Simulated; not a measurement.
# CH8OSi2: a spread of methods and bases

How do the results and run time of CH8OSi2 respond when the settings are drawn wide?

Program: an electronic-structure code, Gaussian basis. Level of theory: the settings change from run to run. These are calculated values, not measurements.

**1. The geometry**

An earlier PBE0-D4 in a triple-zeta def2 set relaxation fixed the geometry.

SMILES `OC([SiH3])[SiH3]`, 12 atoms, charge 0, spin multiplicity 1.

Atoms are counted from 1 here; the program's logs count them from 0.

Bond lengths: O1–C2 1.432 Å, O1–H5 0.962 Å, C2–Si3 1.888 Å, C2–Si4 1.891 Å, C2–H6 1.102 Å, Si3–H7 1.485 Å, Si3–H8 1.488 Å, Si3–H9 1.486 Å, Si4–H10 1.492 Å, Si4–H11 1.487 Å, Si4–H12 1.486 Å. Angles: C2–O1–H5 108.9°, O1–C2–Si3 107.2°, O1–C2–Si4 111.3°, O1–C2–H6 111.2°, Si3–C2–Si4 112.6°, Si3–C2–H6 106.4°, Si4–C2–H6 108.1°, C2–Si3–H7 110.2°, C2–Si3–H8 107.9°, C2–Si3–H9 110.5°, H7–Si3–H8 109.2°, H7–Si3–H9 109.5°, H8–Si3–H9 109.4°, C2–Si4–H10 107.7°, C2–Si4–H11 110.8°, C2–Si4–H12 110.9°, H10–Si4–H11 109.2°, H10–Si4–H12 108.5° and more.

Geometry (Å):

```csv
atom,x (Å),y (Å),z (Å)
O1,0.2135,1.7471,0.2817
C2,-0.3831,0.4694,0.0331
Si3,-0.1595,-0.5645,1.5971
Si4,0.3663,-0.3528,-1.4957
H5,0.1371,2.2858,-0.5114
H6,-1.4700,0.5611,-0.1264
H7,1.2849,-0.7619,1.8794
H8,-0.7996,-1.8883,1.3665
H9,-0.8062,0.0998,2.7579
H10,0.3397,0.6438,-2.6056
H11,-0.4235,-1.5486,-1.8937
H12,1.7775,-0.7460,-1.2489
```

**2. PBE0/def2-TZVPP**

Set apart from the defaults: atoms shaken by 0.15 Å, D3(BJ) dispersion.

in.yaml reads:

```yaml
crystal:
  periodic: [false, false, false]
  atoms:
    - {symbol: O, position_ang: [0.061313, 1.315760, 0.343346]}
    - {symbol: C, position_ang: [-0.394145, 0.458248, 0.157149]}
    - {symbol: Si, position_ang: [-0.201729, -0.819375, 1.667537]}
    - {symbol: Si, position_ang: [0.583843, -0.231953, -1.720691]}
    - {symbol: H, position_ang: [-0.008271, 2.288915, -0.482269]}
    - {symbol: H, position_ang: [-1.237567, 0.614453, 0.052957]}
    - {symbol: H, position_ang: [1.542064, -0.718686, 1.860594]}
    - {symbol: H, position_ang: [-0.604189, -1.979631, 1.293619]}
    - {symbol: H, position_ang: [-0.792218, 0.203902, 3.059575]}
    - {symbol: H, position_ang: [0.321379, 0.634967, -2.497853]}
    - {symbol: H, position_ang: [-0.341304, -1.766397, -1.861449]}
    - {symbol: H, position_ang: [1.753467, -0.541516, -1.125209]}
basis:
  gaussian: {orbitals: def2-TZVPP}
hamiltonian: {xc: {name: PBE0}, dispersion: d3bj}
output: {forces: true}
```

Started as:

```console
$ dft run in.yaml --threads 4 --pin off --events-out ev --progress --plain --max-ram 10444MiB
```

The log of the run, shortened:

```text
Functional definition: PBE0
  name "PBE0"
  cite "Adamo & Barone, J. Chem. Phys. 110, 6158 (1999) doi:10.1063/1.478522"
  cite "Perdew, Burke & Ernzerhof, Phys. Rev. Lett. 77, 3865 (1996) doi:10.1103/PhysRevLett.77.3865"
  parent pbe
[...]
1385 factors; their error is unknown
[...]
mean field -18945.38914197 eV, -696.2302093216 hartree, gradient 4.8e-5 eV, S^2 0.000000; 0 other end points of the search recorded, 0 dependent functions left out
[...]
reference -18945.38917846 eV, -696.2302106624 hartree; 25, 25 occupied and 233, 233 virtual orbitals, 1385 factors
Total energy: -18945.66174928 eV, -696.2402274554 hartree
Atom 0 at     0.061313     1.315760     0.343346 Å, force    26.189337    47.638933     9.043190 eV/Å
Atom 1 at    -0.394145     0.458248     0.157149 Å, force    -9.096847   -43.046613    -8.736448 eV/Å
Atom 2 at    -0.201729    -0.819375     1.667537 Å, force     4.191530     7.378613     2.614131 eV/Å
Atom 3 at     0.583843    -0.231953    -1.720691 Å, force    -3.698754   -10.696042     7.217109 eV/Å
Atom 4 at    -0.008271     2.288915    -0.482269 Å, force     0.029137    -2.467488     2.332190 eV/Å
Atom 5 at    -1.237567     0.614453     0.052957 Å, force   -16.570885    -0.482775    -2.852430 eV/Å
Atom 6 at     1.542064    -0.718686     1.860594 Å, force    -2.604080    -0.428308    -0.107321 eV/Å
Atom 7 at    -0.604189    -1.979631     1.293619 Å, force    -2.021124    -5.176179    -1.025911 eV/Å
Atom 8 at    -0.792218     0.203902     3.059575 Å, force     0.650839    -1.971546    -2.007715 eV/Å
Atom 9 at     0.321379     0.634967    -2.497853 Å, force    -1.845300     7.464998    -6.666011 eV/Å
Atom 10 at    -0.341304    -1.766397    -1.861449 Å, force     1.603321     2.124619    -0.564134 eV/Å
Atom 11 at     1.753467    -0.541516    -1.125209 Å, force     3.172826    -0.338212     0.753349 eV/Å
Dipole moment:    -0.174500     0.313288    -0.104841 e Å
```

Wall time 3.2 s (4 threads of Intel Xeon Platinum 8488C, shared host); peak memory 0.75 GiB.

Largest force 55.110 eV/Å, dipole 1.79 D.

**3. rPW86-PBE/def2-mTZVP**

This run has finite nuclei, relativity set to none.

in.yaml reads:

```yaml
crystal:
  periodic: [false, false, false]
  atoms:
    - {symbol: O, position_ang: [0.213530, 1.747095, 0.281655]}
    - {symbol: C, position_ang: [-0.383073, 0.469366, 0.033061]}
    - {symbol: Si, position_ang: [-0.159531, -0.564525, 1.597135]}
    - {symbol: Si, position_ang: [0.366289, -0.352802, -1.495724]}
    - {symbol: H, position_ang: [0.137056, 2.285791, -0.511385]}
    - {symbol: H, position_ang: [-1.470047, 0.561104, -0.126366]}
    - {symbol: H, position_ang: [1.284924, -0.761926, 1.879448]}
    - {symbol: H, position_ang: [-0.799584, -1.888303, 1.366464]}
    - {symbol: H, position_ang: [-0.806195, 0.099807, 2.757885]}
    - {symbol: H, position_ang: [0.339680, 0.643804, -2.605587]}
    - {symbol: H, position_ang: [-0.423515, -1.548601, -1.893689]}
    - {symbol: H, position_ang: [1.777466, -0.746011, -1.248895]}
basis:
  gaussian: {orbitals: def2-mTZVP, nuclear_model: gaussian}
hamiltonian: {xc: {name: rPW86-PBE}, pseudopotentials: {relativity: none}}
```

The command is unchanged.

The log of the run:

```text
Functional definition: rPW86-PBE
  name "rPW86-PBE"
  cite "Murray, Lee & Langreth, J. Chem. Theory Comput. 5, 2754 (2009) doi:10.1021/ct900365q"
  cite "Perdew, Burke & Ernzerhof, Phys. Rev. Lett. 77, 3865 (1996) doi:10.1103/PhysRevLett.77.3865"
  parent pbe
  exchange = rpw86_x
  correlation = pbe_c
1116 factors; their error is unknown
mean field evaluation 1: about -18983.9164 eV, gradient 6.6e1 eV
mean field evaluation 2: about -18946.8594 eV, gradient 1.4e2 eV
mean field evaluation 4: about -18992.3776 eV, gradient 1.6e1 eV
mean field evaluation 8: about -18992.8645 eV, gradient 1.5e-1 eV
mean field evaluation 16: about -18992.8377 eV, gradient 1.3e-4 eV
mean field -18992.83768360 eV, -697.9739110644 hartree, gradient 2.9e-5 eV, S^2 0.000000; 0 other end points of the search recorded, 0 dependent functions left out
reference -18992.83781417 eV, -697.9739158630 hartree; 25, 25 occupied and 86, 86 virtual orbitals, 1116 factors
Total energy: -18992.83781417 eV, -697.9739158630 hartree
```

It took 1.8 s on 4 threads of Intel Xeon Platinum 8488C, shared host.

**4. B97M-V/def2-SVP**

Set apart from the defaults: coordinates scaled by 0.92, relativity set to scalar.

in.yaml reads:

```yaml
crystal:
  periodic: [false, false, false]
  atoms:
    - {symbol: O, position_ang: [0.196448, 1.607328, 0.259122]}
    - {symbol: C, position_ang: [-0.352427, 0.431817, 0.030416]}
    - {symbol: Si, position_ang: [-0.146768, -0.519363, 1.469364]}
    - {symbol: Si, position_ang: [0.336986, -0.324578, -1.376066]}
    - {symbol: H, position_ang: [0.126092, 2.102928, -0.470474]}
    - {symbol: H, position_ang: [-1.352443, 0.516216, -0.116257]}
    - {symbol: H, position_ang: [1.182130, -0.700972, 1.729092]}
    - {symbol: H, position_ang: [-0.735617, -1.737239, 1.257147]}
    - {symbol: H, position_ang: [-0.741699, 0.091822, 2.537255]}
    - {symbol: H, position_ang: [0.312506, 0.592300, -2.397140]}
    - {symbol: H, position_ang: [-0.389634, -1.424713, -1.742194]}
    - {symbol: H, position_ang: [1.635269, -0.686330, -1.148983]}
basis:
  gaussian: {orbitals: def2-SVP}
hamiltonian: {xc: {name: B97M-V}, pseudopotentials: {relativity: scalar}}
output: {forces: true}
```

Same command.

The log of the run, shortened:

```text
Functional definition: B97M-V
  name "B97M-V"
  cite "Mardirossian & Head-Gordon, J. Chem. Phys. 142, 074111 (2015) doi:10.1063/1.4907719"
  cite "Becke, J. Chem. Phys. 107, 8554 (1997) doi:10.1063/1.475007"
  cite "Vydrov & Van Voorhis, J. Chem. Phys. 133, 244103 (2010) doi:10.1063/1.3521275"
  # Of w^i u^j: cxij and so on, Table III.
[...]
  gx(w, u) = cx00 + cx01*u + cx02*u^2 + (cx10 + cx11*u)*w
  gss(w, u) = css00 + css02*u^2 + css10*w + (css32*w^3 + css42*w^4)*u^2
  gos(w, u) = cos00 + cos01*u + cos03*u^3 + cos10*w + cos32*w^3*u^2
[...]
      + integral(e_c_pw_mod_opposite_spin*gos(b97_w_opposite, b97_u_opposite)) + vv10(b, c)
1157 factors; their error is unknown
[...]
mean field -18985.59135810 eV, -697.7076135143 hartree, gradient 1.5e-5 eV, S^2 0.000000; 0 other end points of the search recorded, 0 dependent functions left out
[...]
Atom 2 at    -0.146768    -0.519363     1.469364 Å, force    -0.081240    -0.713688     0.942406 eV/Å
Atom 3 at     0.336986    -0.324578    -1.376066 Å, force     0.259204    -0.755264    -0.859784 eV/Å
Atom 4 at     0.126092     2.102928    -0.470474 Å, force    -0.231843     3.308059    -4.206519 eV/Å
Atom 5 at    -1.352443     0.516216    -0.116257 Å, force    -4.021339     0.044363    -0.557322 eV/Å
Atom 6 at     1.182130    -0.700972     1.729092 Å, force     2.823231    -0.372107     0.581429 eV/Å
Atom 7 at    -0.735617    -1.737239     1.257147 Å, force    -1.223233    -2.615923    -0.355990 eV/Å
Atom 8 at    -0.741699     0.091822     2.537255 Å, force    -1.234206     1.292691     2.300477 eV/Å
Atom 9 at     0.312506     0.592300    -2.397140 Å, force    -0.030958     1.925096    -2.135982 eV/Å
Atom 10 at    -0.389634    -1.424713    -1.742194 Å, force    -1.489070    -2.345829    -0.854707 eV/Å
Atom 11 at     1.635269    -0.686330    -1.148983 Å, force     2.777957    -0.741040     0.433421 eV/Å
Dipole moment:    -0.182170     0.143913    -0.227946 e Å
```

Wall time 3 s (4 threads of Intel Xeon Platinum 8488C, shared host).

Largest force 6.063 eV/Å, dipole 1.56 D.

**5. r2SCAN/STO-3G**

Options: a point charge of 0.50 e beside it, high accuracy.

in.yaml reads:

```yaml
crystal:
  periodic: [false, false, false]
  atoms:
    - {symbol: O, position_ang: [0.213530, 1.747095, 0.281655]}
    - {symbol: C, position_ang: [-0.383073, 0.469366, 0.033061]}
    - {symbol: Si, position_ang: [-0.159531, -0.564525, 1.597135]}
    - {symbol: Si, position_ang: [0.366289, -0.352802, -1.495724]}
    - {symbol: H, position_ang: [0.137056, 2.285791, -0.511385]}
    - {symbol: H, position_ang: [-1.470047, 0.561104, -0.126366]}
    - {symbol: H, position_ang: [1.284924, -0.761926, 1.879448]}
    - {symbol: H, position_ang: [-0.799584, -1.888303, 1.366464]}
    - {symbol: H, position_ang: [-0.806195, 0.099807, 2.757885]}
    - {symbol: H, position_ang: [0.339680, 0.643804, -2.605587]}
    - {symbol: H, position_ang: [-0.423515, -1.548601, -1.893689]}
    - {symbol: H, position_ang: [1.777466, -0.746011, -1.248895]}
basis:
  gaussian: {orbitals: STO-3G, point_charges: [{charge: 0.50, position_ang: [6.544, -0.192, 0.361]}]}
hamiltonian: {xc: {name: r2SCAN}}
accuracy: high
output: {forces: true}
```

Launched as before.

The log of the run, shortened:

```text
Functional definition: r2SCAN
  name "r2SCAN"
  cite "Furness, Kaplan, Ning, Perdew & Sun, J. Phys. Chem. Lett. 11, 8208 (2020) doi:10.1021/acs.jpclett.0c02405"
  cite "Furness, Kaplan, Ning, Perdew & Sun, J. Phys. Chem. Lett. 11, 9248 (2020) doi:10.1021/acs.jpclett.0c03077"
  parent r2scan
[...]
760 factors; integrals over basis functions are off by at most 3.9e-9 eV
[...]
mean field -18742.29504244 eV, -688.7666388258 hartree, gradient 7.9e-8 eV, S^2 0.000000; 0 other end points of the search recorded, 0 dependent functions left out
[...]
reference -18742.29504302 eV, -688.7666388472 hartree; 25, 25 occupied and 11, 11 virtual orbitals, 760 factors
Total energy: -18742.29504302 eV, -688.7666388472 hartree
Atom 0 at     0.213530     1.747095     0.281655 Å, force     1.422808    -0.170840     4.271344 eV/Å
Atom 1 at    -0.383073     0.469366     0.033061 Å, force    -0.178048    -0.769628    -0.633027 eV/Å
Atom 2 at    -0.159531    -0.564525     1.597135 Å, force     0.005329    -0.662409     0.939717 eV/Å
Atom 3 at     0.366289    -0.352802    -1.495724 Å, force     0.224570    -0.601479    -1.192904 eV/Å
Atom 4 at     0.137056     2.285791    -0.511385 Å, force    -0.722468     1.446772    -3.296337 eV/Å
Atom 5 at    -1.470047     0.561104    -0.126366 Å, force    -0.508942    -0.010738    -0.172748 eV/Å
Atom 6 at     1.284924    -0.761926     1.879448 Å, force    -0.910358     0.104183    -0.169855 eV/Å
Atom 7 at    -0.799584    -1.888303     1.366464 Å, force     0.469108     0.870816     0.193033 eV/Å
Atom 8 at    -0.806195     0.099807     2.757885 Å, force     0.442426    -0.446924    -0.720492 eV/Å
Atom 9 at     0.339680     0.643804    -2.605587 Å, force     0.067802    -0.721585     0.738819 eV/Å
Atom 10 at    -0.423515    -1.548601    -1.893689 Å, force     0.582492     0.723348     0.204892 eV/Å
Atom 11 at     1.777466    -0.746011    -1.248895 Å, force    -0.884706     0.236307    -0.166523 eV/Å
Dipole moment:    -0.168318    -0.028126    -0.211178 e Å
```

Run time: 1.9 s. Hardware: 4 threads of Intel Xeon Platinum 8488C, shared host.

Largest force 4.505 eV/Å, dipole 1.30 D.

**6. HSE06/6-31++G****

This run has multiplicity 3, D3(BJ) dispersion, the search for lower states set to light.

in.yaml: that of step 5 with these lines changed.

```diff
@@ -16,5 +16,6 @@
 basis:
-  gaussian: {orbitals: STO-3G, point_charges: [{charge: 0.50, position_ang: [6.544, -0.192, 0.361]}]}
-hamiltonian: {xc: {name: r2SCAN}}
-accuracy: high
+  gaussian: {orbitals: "6-31++G**"}
+magnetization: {spin_polarized: true, initial_magnetization: 2}
+hamiltonian: {xc: {name: HSE06}, dispersion: d3bj}
+scf: {lower_state_search: light}
 output: {forces: true}
```

Same command.

The log of the run:

```text
Functional definition: HSE06
  name "HSE06"
  cite "Heyd, Scuseria & Ernzerhof, J. Chem. Phys. 118, 8207 (2003) doi:10.1063/1.1564060"
  cite "Krukau, Vydrov, Izmaylov & Scuseria, J. Chem. Phys. 125, 224106 (2006) doi:10.1063/1.2404663"
  cite "Heyd & Scuseria, J. Chem. Phys. 120, 7274 (2004) doi:10.1063/1.1668634"
  cite "Ernzerhof & Perdew, J. Chem. Phys. 109, 3313 (1998) doi:10.1063/1.476928"
  cite "Perdew, Burke & Ernzerhof, Phys. Rev. Lett. 77, 3865 (1996) doi:10.1103/PhysRevLett.77.3865"
  parent pbe
  parameter a = 0.25
  parameter omega = 0.11/bohr
  # The whole range is PBE's own exchange, as in plane waves. The composition of these papers is wPBEh.
  exchange = pbe_x - a*pbe_x_sr(omega) + a*exact_x_sr(omega)
  correlation = pbe_c
1170 factors; integrals over basis functions are off by at most 1.5e-3 eV
153 factors; integrals over basis functions are off by at most 1.1e-6 eV
mean field evaluation 1: about -18942.6127 eV, gradient 4.1e1 eV
mean field evaluation 2: about -18915.9808 eV, gradient 8.3e1 eV
mean field evaluation 4: about -18949.8028 eV, gradient 1.9e1 eV
mean field evaluation 8: about -18951.4051 eV, gradient 6.7e-1 eV
mean field evaluation 16: about -18951.6237 eV, gradient 1.1e-2 eV
mean field evaluation 32: about -18951.3776 eV, gradient 1.2e0 eV
mean field -18951.62375057 eV, -696.4593269615 hartree, gradient 5.1e-5 eV, S^2 2.004738; 7 other end points of the search recorded, 0 dependent functions left out
the calculation of the forces begins
reference -18951.62383713 eV, -696.4593301424 hartree; 26, 24 occupied and 106, 108 virtual orbitals, 1170 factors
Total energy: -18951.81083248 eV, -696.4662020950 hartree
Atom 0 at     0.213530     1.747095     0.281655 Å, force     0.366704    -3.003984     1.807033 eV/Å
Atom 1 at    -0.383073     0.469366     0.033061 Å, force    -0.283110     0.735520     2.631603 eV/Å
Atom 2 at    -0.159531    -0.564525     1.597135 Å, force     0.514747    -0.274151     0.529251 eV/Å
Atom 3 at     0.366289    -0.352802    -1.495724 Å, force     1.116557     0.365370    -1.916768 eV/Å
Atom 4 at     0.137056     2.285791    -0.511385 Å, force    -0.821423     2.293667    -2.464991 eV/Å
Atom 5 at    -1.470047     0.561104    -0.126366 Å, force    -0.073936     0.470993    -1.101992 eV/Å
Atom 6 at     1.284924    -0.761926     1.879448 Å, force    -0.022545    -0.048401    -0.007397 eV/Å
Atom 7 at    -0.799584    -1.888303     1.366464 Å, force    -0.122625    -0.099114    -0.103350 eV/Å
Atom 8 at    -0.806195     0.099807     2.757885 Å, force    -0.081224     0.012959    -0.036959 eV/Å
Atom 9 at     0.339680     0.643804    -2.605587 Å, force    -0.021604    -0.334463    -0.006341 eV/Å
Atom 10 at    -0.423515    -1.548601    -1.893689 Å, force    -0.468140    -0.169968     0.386876 eV/Å
Atom 11 at     1.777466    -0.746011    -1.248895 Å, force    -0.103399     0.051572     0.283034 eV/Å
Dipole moment:    -0.109532    -0.637297     0.086698 e Å
```

Run time: 6 s. Hardware: 4 threads of Intel Xeon Platinum 8488C, shared host.

Largest force 3.525 eV/Å, dipole 3.13 D, ⟨S²⟩ 2.005.

**7. SVWN5/cc-pVTZ-DK**

Options: charge +1, multiplicity 2, high accuracy.

in.yaml: that of step 6 with these lines changed.

```diff
@@ -16,6 +16,7 @@
 basis:
-  gaussian: {orbitals: "6-31++G**"}
-magnetization: {spin_polarized: true, initial_magnetization: 2}
-hamiltonian: {xc: {name: HSE06}, dispersion: d3bj}
-scf: {lower_state_search: light}
+  gaussian: {orbitals: cc-pVTZ-DK}
+total_charge: 1
+magnetization: {spin_polarized: true, initial_magnetization: 1}
+hamiltonian: {xc: {name: SVWN5}}
+accuracy: high
 output: {forces: true}
```

The command is unchanged.

The log of the run, shortened:

```text
Functional definition: SVWN5
  name "SVWN5"
  cite "Dirac, Proc. Camb. Phil. Soc. 26, 376 (1930) doi:10.1017/S0305004100016108"
  cite "Slater, Phys. Rev. 81, 385 (1951) doi:10.1103/PhysRev.81.385"
  cite "Vosko, Wilk & Nusair, Can. J. Phys. 58, 1200 (1980) doi:10.1139/p80-159"
[...]
4356 factors; integrals over basis functions are off by at most 4.2e-9 eV
[...]
mean field -18906.44077056 eV, -694.7988830723 hartree, gradient 1.2e-8 eV, S^2 0.751255; 8 other end points of the search recorded, 0 dependent functions left out
[...]
reference -18906.44077504 eV, -694.7988832368 hartree; 25, 24 occupied and 215, 216 virtual orbitals, 4356 factors
Total energy: -18906.44077504 eV, -694.7988832368 hartree
Relativity: scalar
Atom 0 at     0.213530     1.747095     0.281655 Å, force    -0.127235    -2.776372    -0.193612 eV/Å
[...]
Atom 2 at    -0.159531    -0.564525     1.597135 Å, force     0.388392    -1.179268    -0.053474 eV/Å
Atom 3 at     0.366289    -0.352802    -1.495724 Å, force     1.076955    -0.874388    -1.635453 eV/Å
Atom 4 at     0.137056     2.285791    -0.511385 Å, force    -0.513499     1.131446    -0.805050 eV/Å
Atom 5 at    -1.470047     0.561104    -0.126366 Å, force    -0.333183     0.188149    -0.967258 eV/Å
Atom 6 at     1.284924    -0.761926     1.879448 Å, force     0.250369     0.097299     0.059197 eV/Å
Atom 7 at    -0.799584    -1.888303     1.366464 Å, force    -0.071617     0.010504    -0.182909 eV/Å
Atom 8 at    -0.806195     0.099807     2.757885 Å, force    -0.199756     0.514062     0.157780 eV/Å
Atom 9 at     0.339680     0.643804    -2.605587 Å, force    -0.170893     0.345596     0.177540 eV/Å
Atom 10 at    -0.423515    -1.548601    -1.893689 Å, force    -0.378295    -0.045244     0.361013 eV/Å
Atom 11 at     1.777466    -0.746011    -1.248895 Å, force     0.047421     0.091047     0.324955 eV/Å
Dipole moment:    -0.238346     0.213115    -0.222630 e Å
```

Run time: 14 s. Hardware: 4 threads of Intel Xeon Platinum 8488C, shared host; peak memory 1.8 GiB.

Largest force 3.720 eV/Å, ⟨S²⟩ 0.751.

**8. B3LYP5/cc-pVTZ**

This run has density fitting with def2-universal-jkfit.

in.yaml: that of step 7 with these lines changed.

```diff
@@ -16,7 +16,4 @@
 basis:
-  gaussian: {orbitals: cc-pVTZ-DK}
-total_charge: 1
-magnetization: {spin_polarized: true, initial_magnetization: 1}
-hamiltonian: {xc: {name: SVWN5}}
-accuracy: high
+  gaussian: {orbitals: cc-pVTZ, fitting: {mean_field: def2-universal-jkfit}}
+hamiltonian: {xc: {name: B3LYP5}}
 output: {forces: true}
```

Launched as before.

The log of the run, shortened:

```text
Functional definition: B3LYP5
  name "B3LYP5"
  cite "Stephens, Devlin, Chabalowski & Frisch, J. Phys. Chem. 98, 11623 (1994) doi:10.1021/j100096a001"
  cite "Becke, Phys. Rev. A 38, 3098 (1988) doi:10.1103/PhysRevA.38.3098"
  cite "Lee, Yang & Parr, Phys. Rev. B 37, 785 (1988) doi:10.1103/PhysRevB.37.785"
  cite "Vosko, Wilk & Nusair, Can. J. Phys. 58, 1200 (1980) doi:10.1139/p80-159"
[...]
552 factors; integrals over basis functions are off by at most 1.1e0 eV
[...]
mean field -18967.03479351 eV, -697.0256723436 hartree, gradient 4.5e-5 eV, S^2 0.000000; 0 other end points of the search recorded, 0 dependent functions left out
[...]
reference -18967.03508294 eV, -697.0256829800 hartree; 25, 25 occupied and 215, 215 virtual orbitals, 552 factors
Total energy: -18967.03508294 eV, -697.0256829800 hartree
[...]
Atom 2 at    -0.159531    -0.564525     1.597135 Å, force     0.002186    -0.102040     0.235919 eV/Å
Atom 3 at     0.366289    -0.352802    -1.495724 Å, force     0.084943    -0.074684    -0.236586 eV/Å
Atom 4 at     0.137056     2.285791    -0.511385 Å, force     0.008350     0.085915    -0.026280 eV/Å
Atom 5 at    -1.470047     0.561104    -0.126366 Å, force     0.060247     0.017650     0.008409 eV/Å
Atom 6 at     1.284924    -0.761926     1.879448 Å, force    -0.030692    -0.000897     0.008544 eV/Å
Atom 7 at    -0.799584    -1.888303     1.366464 Å, force     0.014540     0.019685     0.026265 eV/Å
Atom 8 at    -0.806195     0.099807     2.757885 Å, force     0.015426    -0.022099    -0.009542 eV/Å
Atom 9 at     0.339680     0.643804    -2.605587 Å, force     0.006669    -0.026994     0.008871 eV/Å
Atom 10 at    -0.423515    -1.548601    -1.893689 Å, force     0.023806     0.016613    -0.008500 eV/Å
Atom 11 at     1.777466    -0.746011    -1.248895 Å, force    -0.026533     0.004126    -0.020043 eV/Å
Dipole moment:    -0.172917     0.050680    -0.237374 e Å
```

Wall time 2 s (4 threads of Intel Xeon Platinum 8488C, shared host).

Largest force 0.402 eV/Å, dipole 1.43 D.

[end of part 1 of 2]
